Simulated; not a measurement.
**PPt: the effect of target pressure**

Crystal: PPt.

```xyz
4
Lattice="3.7430 0.0000 0.0000 -1.8715 3.2416 0.0000 0.0000 0.0000 6.3537" Properties=species:S:1:pos:R:3 pbc="T T T"
Pt    0.0000    2.1610    2.3630
Pt    1.8715    1.0805    5.5398
P     0.0000    2.1610    0.0197
P     1.8715    1.0805    3.1966
```

The cell comes from a database or a generator and needn't be the stable form of this composition.

Alike in all runs:

```yaml
Program: an electronic-structure code
Task: relaxation of cell and atoms
Functional: PBE
Potentials_or_basis: built-in PAW
Cutoff: "420 eV (not typed: the program's choice for these potentials)"
k_mesh: 8 × 8 × 4
Occupations: fermi-dirac, width 0.05 eV
Spin: no spin polarisation
```

Each run relaxes the cell or the atoms first.

Problem. One run gave: relaxed volume 18.88 Å³/atom. Which target pressure did it use?
A. 20 GPa
B. 2 GPa
C. 30 GPa
D. 10 GPa
E. 5 GPa

Solution. B.

```csv
target pressure,relaxed volume (Å³/atom)
0 GPa,19.17
2 GPa,18.88
5 GPa,18.47
10 GPa,16.53
20 GPa,15.55
30 GPa,14.79
```

Caveats: the plane-wave basis is chosen anew once the cell has moved, so the energies of steps on either side of that aren't comparable; the volume moved by over 15 % (some runs).

Time and hardware: 6 timed runs behind this (PBE cell relaxation; inputs of 4 atoms) took 21 to 56 s of wall time each (median 33 s), on 2 threads of Arm Neoverse V2. Launch command: `dft run input.yaml --threads 2 --pin off --max-ram 5632MiB --backend cpu --events-out ev --progress --plain --runs-dir out`. The hosts were shared, so the times are rough. The program was a development build.
